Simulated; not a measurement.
# Rb: biaxial against axial strain

The task, for Rb: strain the cell in the xy plane and along z independently.

Method: DFT PBE, scalar-relativistic, plane waves, PAW.

### Step 1. The starting structure

Symmetry: Im-3m, No. 229, cubic system. Conventional cell: a = 5.612 Å, b = 5.612 Å, c = 5.612 Å, α = 90.00°, β = 90.00°, γ = 90.00°.

Structure file:

```
CELL_PARAMETERS angstrom
-2.80600 2.80600 2.80600
2.80600 -2.80600 2.80600
2.80600 2.80600 -2.80600
ATOMIC_POSITIONS crystal
Rb 0.00000 0.00000 0.00000
```

No relaxation comes first: the listed cell is the starting point.

### Step 2. Zero of energy

Reference values: F = -3267.3533 eV; pressure 0.09 GPa; largest force 0.000 eV/Å; gap on the mesh none (metal). It was computed beforehand with the settings of the runs below.

### Step 3. The scan: biaxial against axial strain

The cell is strained by p along both x and y and by q along z, with fractional coordinates fixed.

### Step 4. At p = -0.080, q = -0.080

input.yaml reads:

```yaml
crystal:
  lattice:
    - [-2.58152, 2.58152, 2.58152]
    - [2.58152, -2.58152, 2.58152]
    - [2.58152, 2.58152, -2.58152]
  atoms:
    - { symbol: Rb, position: [0.0, 0.0, 0.0] }
basis:
  ecutwfc: 420
kpoints:
  mp_grid: { grid: [12, 12, 12] }
hamiltonian:
  xc: pbe
scf:
  occupations: { method: gaussian, width: 0.15 }
output:
  forces: true
  stress: true
  eigenvalues: true
  write_density: true
  write_potential: true
  elf: true
  volumetric_format: npy
```

Launch:

```bash
$ dft run input.yaml --threads 1 --pin off --max-ram 2560MiB --backend cpu --events-out ev --progress --plain --runs-dir out
```

Standard output (excerpt; [...] marks lines left out):

```text
Warning: RAYON_NUM_THREADS=1 ignored (pool sized by the plan → 1); use --threads N
[...]
Pseudopotentials: kind: paw
Pseudopotential: Rb, paw, valence charge 9, recommended cutoff 420 eV (normal), Rb.paw
Functional definition: PBE
[...]
Crystal: 1 atoms, lattice volume = 68.816 Å³
Basis set: ecut = 420 eV, 1409 PW (Γ), exchange–correlation on 60×60×60 points (8 copies of the dense FFT grid, shifted against one another)
Bands: 9, of which v1, the nominal top of the filled ones, is band 5 counted from 1 (4 counted from 0)
Symmetry: 48 space group operations
Space group: Im-3m (ITA 229), of the structure as read, at distance tolerance 4.1e-5 Å
k-points: 72 of 1728
[...]
SCF iter   6: F=-3267.280046 eV  HF=-3267.280046 eV  |F-HF|=1.30e-9  |Δ(HF+E_count)|=  6.29e-10  Δρ=3.07e-6  dr2=3.78e-9  ethr=3.43e-10  ⟨swp⟩=7.6  Hψ=4282  notcnv=0
[...]
SCF converged after 6 iterations
Free energy (F): -3267.280046 eV
[...]
E sigma→0 (E₀):  -3267.274145 eV
Entropy (-TS):   -0.011803 eV (-11.803 meV/atom)
Fermi energy:    3.302676 eV
[...]
--- Forces (eV/Å), atoms counted from 1 ---
  atom   1  Rb     0.00000000    -0.00000000     0.00000000
[...]
--- Stress (GPa, compression-positive) ---
        1.323037       0.000000       0.000000
        0.000000       1.323037       0.000000
       -0.000000      -0.000000       1.323037
  P = ⅓ Tr σ = 1.3230 GPa (13.230 kbar)
--- Band table (eV; the first three rows and the last of 72) ---
  k-point 0: bands = ["-25.5082", "-9.5021", "-9.5021", "-9.5021", "0.9371", "7.2116", "7.2116", "7.2116", "8.3627"]
[...]
```

Run time: 3.7 s. Hardware: 1 thread of Arm Neoverse V1, shared host; peak memory 0.32 GiB.

Axes a, b and c in the maps are those of this run's conventional cell (a, b, c = 5.163, 5.163, 5.163 Å).

Density in a lattice plane of the grid's cell (edges 5.16 and 5.16 Å, at 0.000 of the third edge), which holds Rb.

Values in e/Å³, 12 rows by 12 columns:
```
2.05 1.90 0.73 0.13 0.03 0.02 0.02 0.02 0.03 0.13 0.73 1.90
1.06 0.73 0.25 0.06 0.02 0.02 0.02 0.02 0.02 0.06 0.24 0.73
0.18 0.13 0.06 0.03 0.02 0.02 0.02 0.02 0.02 0.03 0.06 0.13
0.04 0.03 0.02 0.02 0.02 0.02 0.02 0.02 0.02 0.02 0.02 0.03
0.02 0.02 0.02 0.02 0.02 0.02 0.02 0.02 0.02 0.02 0.02 0.02
0.02 0.02 0.02 0.02 0.02 0.02 0.02 0.02 0.02 0.02 0.02 0.02
0.02 0.02 0.02 0.02 0.02 0.02 0.02 0.02 0.02 0.02 0.02 0.02
0.04 0.03 0.02 0.02 0.02 0.02 0.02 0.02 0.02 0.02 0.02 0.03
0.18 0.13 0.06 0.03 0.02 0.02 0.02 0.02 0.02 0.03 0.06 0.13
1.06 0.73 0.24 0.06 0.02 0.02 0.02 0.02 0.02 0.06 0.25 0.73
2.05 1.90 0.73 0.13 0.03 0.02 0.02 0.02 0.03 0.13 0.73 1.90
0.88 2.05 1.06 0.18 0.04 0.02 0.02 0.02 0.04 0.18 1.06 2.05
```
Columns run along the first of these edges and rows up along the second, over one cell in 12 and 12 even steps from the bottom left corner. Atoms in the plane (fractional): Rb at (0.00, 0.00).

ELF in the same plane.

Ten even steps from ' ' (0.01) to '@' (0.87):
```
::==%%@@@@%%==..    ..--==--..    ..==%%@@@@%%==
%%%%@@@@@@##--..    ..--==--..    ..--##@@@@@@%%
@@@@@@@@##==..    ..::======::..    ..==##@@@@@@
@@%%%%**==::      ..--======--..      ::==**%%%%
++++==::..      ..::====++====::..      ..::==++
......        ..::--==========--::..        ....
          ....::--==============--::....        
........::::--======================--::::......
::::------==============================------::
----======++++++======------======++++++======--
::::------==============================------::
........::::--======================--::::......
          ....::--==============--::....        
......        ..::--==========--::..        ....
++++==::..      ..::====++====::..      ..::==++
@@%%%%**==::      ..--======--..      ::==**%%%%
@@@@@@@@##==..    ..::======::..    ..==##@@@@@@
%%%%@@@@@@##--..    ..--==--..    ..--##@@@@@@%%
::==%%@@@@%%==..    ..--==--..    ..==%%@@@@%%==
  ..**@@@@%%++..    ..------..    ..++%%@@@@**..
```
Columns run along the first of these edges and rows up along the second, over one cell in 24 and 20 even steps from the bottom left corner. Atoms in the plane (fractional): Rb at (0.00, 0.00).

Both are smooth fields of the valence electrons: close to the nuclei they are not physical.

### Step 5. p = -0.080, q = 0.000

input.yaml reads:

```yaml
crystal:
  lattice:
    - [-2.58152, 2.58152, 2.806]
    - [2.58152, -2.58152, 2.806]
    - [2.58152, 2.58152, -2.806]
  atoms:
    - { symbol: Rb, position: [0.0, 0.0, 0.0] }
basis:
  ecutwfc: 420
kpoints:
  mp_grid: { grid: [12, 12, 12] }
hamiltonian:
  xc: pbe
scf:
  occupations: { method: gaussian, width: 0.15 }
output:
  forces: true
  stress: true
  eigenvalues: true
```

Launch:

```bash
$ dft run input.yaml --threads 1 --pin off --max-ram 2560MiB --backend cpu --events-out ev --progress --plain --runs-dir out
```

Standard output (excerpt; [...] marks lines left out):

```text
[...]
SCF converged after 6 iterations
Free energy (F): -3267.318783 eV
[...]
E sigma→0 (E₀):  -3267.313317 eV
Entropy (-TS):   -0.010932 eV (-10.932 meV/atom)
Fermi energy:    2.856443 eV
[...]
--- Forces (eV/Å), atoms counted from 1 ---
  atom   1  Rb    -0.00000000     0.00000000     0.00000000
[...]
--- Stress (GPa, compression-positive) ---
        0.806611       0.000000       0.000000
        0.000000       0.806611       0.000000
        0.000000       0.000000       0.785811
  P = ⅓ Tr σ = 0.7997 GPa (7.997 kbar)
--- Band table (eV; the first three rows and the last of 163) ---
  k-point 0: bands = ["-25.9707", "-9.9853", "-9.9853", "-9.9840", "0.6099", "6.5735", "6.5735", "7.0309", "7.4506"]
[...]
```

Wall time 6.4 s (1 thread of Arm Neoverse V1, shared host); peak memory 0.38 GiB.

### Step 6. p = -0.080, q = 0.080

Changes to input.yaml since step 5:

```diff
@@ -2,5 +2,5 @@
   lattice:
-    - [-2.58152, 2.58152, 2.806]
-    - [2.58152, -2.58152, 2.806]
-    - [2.58152, 2.58152, -2.806]
+    - [-2.58152, 2.58152, 3.03048]
+    - [2.58152, -2.58152, 3.03048]
+    - [2.58152, 2.58152, -3.03048]
   atoms:
```

Launch:

```bash
$ dft run input.yaml --threads 1 --pin off --max-ram 2560MiB --backend cpu --events-out ev --progress --plain --runs-dir out
```

Standard output (excerpt; [...] marks lines left out):

```text
[...]
SCF converged after 6 iterations
Free energy (F): -3267.341185 eV
[...]
E sigma→0 (E₀):  -3267.335947 eV
Entropy (-TS):   -0.010476 eV (-10.476 meV/atom)
Fermi energy:    2.474908 eV
[...]
--- Forces (eV/Å), atoms counted from 1 ---
  atom   1  Rb    -0.00000000     0.00000000     0.00000000
[...]
--- Stress (GPa, compression-positive) ---
        0.421438      -0.000000       0.000000
       -0.000000       0.421438       0.000000
        0.000000      -0.000000       0.438052
  P = ⅓ Tr σ = 0.4270 GPa (4.270 kbar)
--- Band table (eV; the first three rows and the last of 163) ---
  k-point 0: bands = ["-26.3737", "-10.4027", "-10.4027", "-10.4008", "0.3388", "6.0817", "6.0817", "6.6995", "6.8697"]
[...]
```

It took 7.3 s on 1 thread of Arm Neoverse V1, shared host; peak memory 0.39 GiB.

### Step 7. Point p = 0.000, q = -0.080

Changes to input.yaml since step 6:

```diff
@@ -2,5 +2,5 @@
   lattice:
-    - [-2.58152, 2.58152, 3.03048]
-    - [2.58152, -2.58152, 3.03048]
-    - [2.58152, 2.58152, -3.03048]
+    - [-2.806, 2.806, 2.58152]
+    - [2.806, -2.806, 2.58152]
+    - [2.806, 2.806, -2.58152]
   atoms:
```

Launch:

```bash
$ dft run input.yaml --threads 1 --pin off --max-ram 2560MiB --backend cpu --events-out ev --progress --plain --runs-dir out
```

Standard output (excerpt; [...] marks lines left out):

```text
[...]
SCF converged after 6 iterations
Free energy (F): -3267.342181 eV
[...]
E sigma→0 (E₀):  -3267.336991 eV
Entropy (-TS):   -0.010379 eV (-10.379 meV/atom)
Fermi energy:    2.441049 eV
[...]
--- Forces (eV/Å), atoms counted from 1 ---
  atom   1  Rb    -0.00000000     0.00000000     0.00000000
[...]
--- Stress (GPa, compression-positive) ---
        0.375369       0.000000       0.000000
        0.000000       0.375369       0.000000
        0.000000       0.000000       0.444597
  P = ⅓ Tr σ = 0.3984 GPa (3.984 kbar)
--- Band table (eV; the first three rows and the last of 163) ---
  k-point 0: bands = ["-26.4080", "-10.4369", "-10.4369", "-10.4365", "0.3176", "5.9266", "6.4047", "6.4047", "6.9069"]
[...]
```

Run time: 6.9 s. Hardware: 1 thread of Arm Neoverse V1, shared host; peak memory 0.39 GiB.

### Step 8. p = 0.000, q = 0.080

Changes to input.yaml since step 7:

```diff
@@ -2,5 +2,5 @@
   lattice:
-    - [-2.806, 2.806, 2.58152]
-    - [2.806, -2.806, 2.58152]
-    - [2.806, 2.806, -2.58152]
+    - [-2.806, 2.806, 3.03048]
+    - [2.806, -2.806, 3.03048]
+    - [2.806, 2.806, -3.03048]
   atoms:
```

Launch:

```bash
$ dft run input.yaml --threads 1 --pin off --max-ram 2560MiB --backend cpu --events-out ev --progress --plain --runs-dir out
```

Standard output (excerpt; [...] marks lines left out):

```text
[...]
SCF converged after 6 iterations
Free energy (F): -3267.352308 eV
[...]
E sigma→0 (E₀):  -3267.346729 eV
Entropy (-TS):   -0.011160 eV (-11.160 meV/atom)
Fermi energy:    1.747045 eV
[...]
--- Forces (eV/Å), atoms counted from 1 ---
  atom   1  Rb     0.00000000     0.00000000     0.00000000
[...]
--- Stress (GPa, compression-positive) ---
       -0.112232      -0.000000      -0.000000
       -0.000000      -0.112232       0.000000
       -0.000000       0.000000      -0.119733
  P = ⅓ Tr σ = -0.1147 GPa (-1.147 kbar)
--- Band table (eV; the first three rows and the last of 163) ---
  k-point 0: bands = ["-27.1791", "-11.2256", "-11.2256", "-11.2254", "-0.1604", "5.2804", "5.2804", "5.6372", "6.0273"]
[...]
```

Run time: 7.6 s. Hardware: 1 thread of Arm Neoverse V1, shared host; peak memory 0.42 GiB.

### Step 9. p = 0.080, q = -0.080

Changes to input.yaml since step 8:

```diff
@@ -2,5 +2,5 @@
   lattice:
-    - [-2.806, 2.806, 3.03048]
-    - [2.806, -2.806, 3.03048]
-    - [2.806, 2.806, -3.03048]
+    - [-3.03048, 3.03048, 2.58152]
+    - [3.03048, -3.03048, 2.58152]
+    - [3.03048, 3.03048, -2.58152]
   atoms:
@@ -19 +19,5 @@
   eigenvalues: true
+  write_density: true
+  write_potential: true
+  elf: true
+  volumetric_format: npy
```

Launch:

```bash
$ dft run input.yaml --threads 1 --pin off --max-ram 2560MiB --backend cpu --events-out ev --progress --plain --runs-dir out
```

Standard output:

```text
[... 28 lines left out ...]
SCF 1 converged in 6 iterations: F = -3267.349288 eV  dr2 = 1.86e-8
SCF converged after 6 iterations
Free energy (F): -3267.349288 eV
Harris-Foulkes:  -3267.349288 eV  (|F-HF|=1.25e-8)
Internal energy: -3267.338765 eV  (E = F + TS)
E sigma→0 (E₀):  -3267.344027 eV
Entropy (-TS):   -0.010523 eV (-10.523 meV/atom)
Fermi energy:    1.769441 eV
--- Per-component energies (eV) ---
  E_band       = -120.633216
  E_kinetic    = 190.660718
  E_local      = -717.792834  (includes V_loc(G=0)·N_el)
  E_nonlocal   = 173.553458
  E_hartree    = 202.494461
  E_xc         = -129.193522
  E_vxc        = -135.075883  (∫ρ·V_xc dr)
  E_paw        = -2618.014826  (= ΣΔE_a)
  E_vpaw       = -36.968409  (= ΣTr[D̂ρ^β])
  E_aug_tail   = -0.000001  (compensation charges beyond the density's cutoff)
  E_ewald      = -369.046220
  E_smearing   = -0.010523  (= −TS)
  E_closure    = -0.000000  (closes the sum)
  Σ components = -3267.349288   (vs F -3267.349288, Δ=0.00e0)
--- Forces (eV/Å), atoms counted from 1 ---
  atom   1  Rb    -0.00000000     0.00000000     0.00000000
  max |Σ_I F_I| component: 2.47e-32 eV/Å
--- Stress (GPa, compression-positive) ---
       -0.144911       0.000000       0.000000
        0.000000      -0.144911      -0.000000
        0.000000       0.000000       0.027154
  P = ⅓ Tr σ = -0.0876 GPa (-0.876 kbar)
--- Band table (eV; the first three rows and the last of 163) ---
  k-point 0: bands = ["-27.1522", "-11.1988", "-11.1988", "-11.1961", "-0.1425", "4.9154", "5.7483", "5.7778", "5.7778"]
  k-point 1: bands = ["-27.1520", "-11.2043", "-11.1985", "-11.1974", "-0.0716", "4.8297", "5.6167", "5.7032", "5.8490"]
  k-point 2: bands = ["-27.1514", "-11.2195", "-11.2010", "-11.1976", "0.1371", "4.4756", "5.5241", "5.5320", "6.0607"]
  k-point 162: bands = ["-27.1465", "-11.2633", "-11.2633", "-11.2370", "2.8689", "3.1903", "4.4311", "4.4311", "6.0361"]
```

It took 12 s on 1 thread of Arm Neoverse V1, shared host; peak memory 0.42 GiB.

The maps below are laid out on this run's own conventional cell (a, b, c = 6.061, 6.061, 5.163 Å).

Density in a lattice plane of the grid's cell (edges 6.06 and 5.16 Å, at 0.000 of the third edge), which holds Rb.

Ten even steps from '0' (0.01 e/Å³) to '9' (2.03 e/Å³):
```
899520000000000000002599
996310000000000000001369
543100000000000000000134
110000000000000000000001
000000000000000000000000
000000000000000000000000
000000000000000000000000
000000000000000000000000
000000000000000000000000
000000000000000000000000
000000000000000000000000
000000000000000000000000
000000000000000000000000
110000000000000000000001
543100000000000000000134
996310000000000000001369
899520000000000000002599
479620000000000000002697
```
Columns run along the first of these edges and rows up along the second, over one cell in 24 and 18 even steps from the bottom left corner. Atoms in the plane (fractional): Rb at (0.00, 0.00).

ELF in the same plane.

Values, 10 rows by 12 columns:
```
0.71 0.86 0.72 0.10 0.06 0.29 0.42 0.29 0.06 0.10 0.72 0.86
0.81 0.71 0.28 0.04 0.12 0.36 0.44 0.36 0.12 0.04 0.28 0.71
0.15 0.10 0.04 0.08 0.29 0.42 0.44 0.42 0.29 0.08 0.04 0.10
0.07 0.09 0.16 0.32 0.43 0.43 0.42 0.43 0.43 0.32 0.16 0.09
0.28 0.31 0.40 0.47 0.47 0.43 0.41 0.43 0.47 0.47 0.40 0.31
0.07 0.09 0.16 0.32 0.43 0.43 0.42 0.43 0.43 0.32 0.16 0.09
0.15 0.10 0.04 0.08 0.29 0.42 0.44 0.42 0.29 0.08 0.04 0.10
0.81 0.71 0.28 0.04 0.12 0.36 0.44 0.36 0.12 0.04 0.28 0.71
0.71 0.86 0.72 0.10 0.06 0.29 0.42 0.29 0.06 0.10 0.72 0.86
0.01 0.70 0.82 0.18 0.05 0.26 0.41 0.26 0.05 0.18 0.82 0.70
```
Columns run along the first of these edges and rows up along the second, over one cell in 12 and 10 even steps from the bottom left corner. Atoms in the plane (fractional): Rb at (0.00, 0.00).

Both are smooth fields of the valence electrons: close to the nuclei they are not physical.

### Step 10. Point p = 0.080, q = 0.000

Changes to input.yaml since step 9:

```diff
@@ -2,5 +2,5 @@
   lattice:
-    - [-3.03048, 3.03048, 2.58152]
-    - [3.03048, -3.03048, 2.58152]
-    - [3.03048, 3.03048, -2.58152]
+    - [-3.03048, 3.03048, 2.806]
+    - [3.03048, -3.03048, 2.806]
+    - [3.03048, 3.03048, -2.806]
   atoms:
```

Launch:

```bash
$ dft run input.yaml --threads 1 --pin off --max-ram 2560MiB --backend cpu --events-out ev --progress --plain --runs-dir out
```

Standard output (excerpt; [...] marks lines left out):

```text
[...]
SCF converged after 6 iterations
Free energy (F): -3267.342718 eV
[...]
E sigma→0 (E₀):  -3267.337182 eV
Entropy (-TS):   -0.011072 eV (-11.072 meV/atom)
Fermi energy:    1.452607 eV
[...]
--- Forces (eV/Å), atoms counted from 1 ---
  atom   1  Rb    -0.00000000     0.00000000     0.00000000
[...]
--- Stress (GPa, compression-positive) ---
       -0.276835       0.000000      -0.000000
        0.000000      -0.276835      -0.000000
       -0.000000       0.000000      -0.249636
  P = ⅓ Tr σ = -0.2678 GPa (-2.678 kbar)
--- Band table (eV; the first three rows and the last of 163) ---
  k-point 0: bands = ["-27.5201", "-11.5715", "-11.5715", "-11.5710", "-0.3552", "4.7816", "5.1543", "5.1543", "5.6104"]
[...]
```

Wall time 12 s (1 thread of Arm Neoverse V1, shared host); peak memory 0.42 GiB.

The maps below are laid out on this run's own conventional cell (a, b, c = 6.061, 6.061, 5.612 Å).

Density in a lattice plane of the grid's cell (edges 6.06 and 5.61 Å, at 0.000 of the third edge), which holds Rb.

Ten even steps from '0' (0.01 e/Å³) to '9' (2.01 e/Å³):
```
899520000000000000002599
986310000000000000001368
432100000000000000000123
000000000000000000000000
000000000000000000000000
000000000000000000000000
000000000000000000000000
000000000000000000000000
000000000000000000000000
000000000000000000000000
000000000000000000000000
000000000000000000000000
000000000000000000000000
000000000000000000000000
432100000000000000000123
986310000000000000001368
899520000000000000002599
479620000000000000002697
```
Columns run along the first of these edges and rows up along the second, over one cell in 24 and 18 even steps from the bottom left corner. Atoms in the plane (fractional): Rb at (0.00, 0.00).

ELF in the same plane.

Values, 12 rows by 12 columns:
```
0.64 0.85 0.76 0.14 0.05 0.27 0.42 0.27 0.05 0.14 0.76 0.85
0.85 0.79 0.38 0.05 0.09 0.34 0.44 0.34 0.09 0.05 0.38 0.79
0.34 0.21 0.05 0.05 0.22 0.41 0.45 0.41 0.22 0.05 0.05 0.21
0.04 0.04 0.07 0.19 0.38 0.44 0.44 0.44 0.38 0.19 0.07 0.04
0.16 0.19 0.29 0.41 0.45 0.44 0.42 0.44 0.45 0.41 0.29 0.19
0.38 0.40 0.45 0.47 0.46 0.43 0.41 0.43 0.46 0.47 0.45 0.40
0.16 0.19 0.29 0.41 0.45 0.44 0.42 0.44 0.45 0.41 0.29 0.19
0.04 0.04 0.07 0.19 0.38 0.44 0.44 0.44 0.38 0.19 0.07 0.04
0.34 0.21 0.05 0.05 0.22 0.41 0.45 0.41 0.22 0.05 0.05 0.21
0.85 0.79 0.38 0.05 0.09 0.34 0.44 0.34 0.09 0.05 0.38 0.79
0.64 0.85 0.76 0.14 0.05 0.27 0.42 0.27 0.05 0.14 0.76 0.85
0.00 0.69 0.84 0.21 0.04 0.24 0.41 0.24 0.04 0.21 0.84 0.69
```
Columns run along the first of these edges and rows up along the second, over one cell in 12 and 12 even steps from the bottom left corner. Atoms in the plane (fractional): Rb at (0.00, 0.00).

Both are smooth fields of the valence electrons: close to the nuclei they are not physical.

### Step 11. p = 0.080, q = 0.080

input.yaml reads:

```yaml
crystal:
  lattice:
    - [-3.03048, 3.03048, 3.03048]
    - [3.03048, -3.03048, 3.03048]
    - [3.03048, 3.03048, -3.03048]
  atoms:
    - { symbol: Rb, position: [0.0, 0.0, 0.0] }
basis:
  ecutwfc: 420
kpoints:
  mp_grid: { grid: [12, 12, 12] }
hamiltonian:
  xc: pbe
scf:
  occupations: { method: gaussian, width: 0.15 }
output:
  forces: true
  stress: true
  eigenvalues: true
```

Launch:

```bash
$ dft run input.yaml --threads 1 --pin off --max-ram 2560MiB --backend cpu --events-out ev --progress --plain --runs-dir out
```

Standard output (excerpt; [...] marks lines left out):

```text
[...]
SCF converged after 6 iterations
Free energy (F): -3267.326146 eV
[...]
E sigma→0 (E₀):  -3267.320199 eV
Entropy (-TS):   -0.011895 eV (-11.895 meV/atom)
Fermi energy:    1.182337 eV
[...]
--- Forces (eV/Å), atoms counted from 1 ---
  atom   1  Rb     0.00000000    -0.00000000     0.00000000
[...]
--- Stress (GPa, compression-positive) ---
       -0.378969       0.000000      -0.000000
        0.000000      -0.378969      -0.000000
       -0.000000      -0.000000      -0.378969
  P = ⅓ Tr σ = -0.3790 GPa (-3.790 kbar)
--- Band table (eV; the first three rows and the last of 72) ---
  k-point 0: bands = ["-27.8430", "-11.8976", "-11.8976", "-11.8976", "-0.5306", "4.6658", "4.6658", "4.6658", "5.4727"]
[...]
```

Run time: 4 s. Hardware: 1 thread of Arm Neoverse V1, shared host; peak memory 0.36 GiB.

### Step 12. At p = -0.080, q = -0.040

Changes to input.yaml since step 11:

```diff
@@ -2,5 +2,5 @@
   lattice:
-    - [-3.03048, 3.03048, 3.03048]
-    - [3.03048, -3.03048, 3.03048]
-    - [3.03048, 3.03048, -3.03048]
+    - [-2.58152, 2.58152, 2.69376]
+    - [2.58152, -2.58152, 2.69376]
+    - [2.58152, 2.58152, -2.69376]
   atoms:
```

Launch:

```bash
$ dft run input.yaml --threads 1 --pin off --max-ram 2560MiB --backend cpu --events-out ev --progress --plain --runs-dir out
```

Standard output (excerpt; [...] marks lines left out):

```text
[...]
SCF converged after 6 iterations
Free energy (F): -3267.301923 eV
[...]
E sigma→0 (E₀):  -3267.296265 eV
Entropy (-TS):   -0.011315 eV (-11.315 meV/atom)
Fermi energy:    3.069127 eV
[...]
--- Forces (eV/Å), atoms counted from 1 ---
  atom   1  Rb    -0.00000000     0.00000000    -0.00000000
[...]
--- Stress (GPa, compression-positive) ---
        1.044102      -0.000000       0.000000
       -0.000000       1.044102       0.000000
        0.000000       0.000000       1.028677
  P = ⅓ Tr σ = 1.0390 GPa (10.390 kbar)
--- Band table (eV; the first three rows and the last of 163) ---
  k-point 0: bands = ["-25.7477", "-9.7529", "-9.7529", "-9.7522", "0.7655", "6.8713", "6.8713", "7.1183", "7.8841"]
[...]
```

Wall time 6 s (1 thread of Arm Neoverse V1, shared host); peak memory 0.38 GiB.

[end of part 1 of 3]
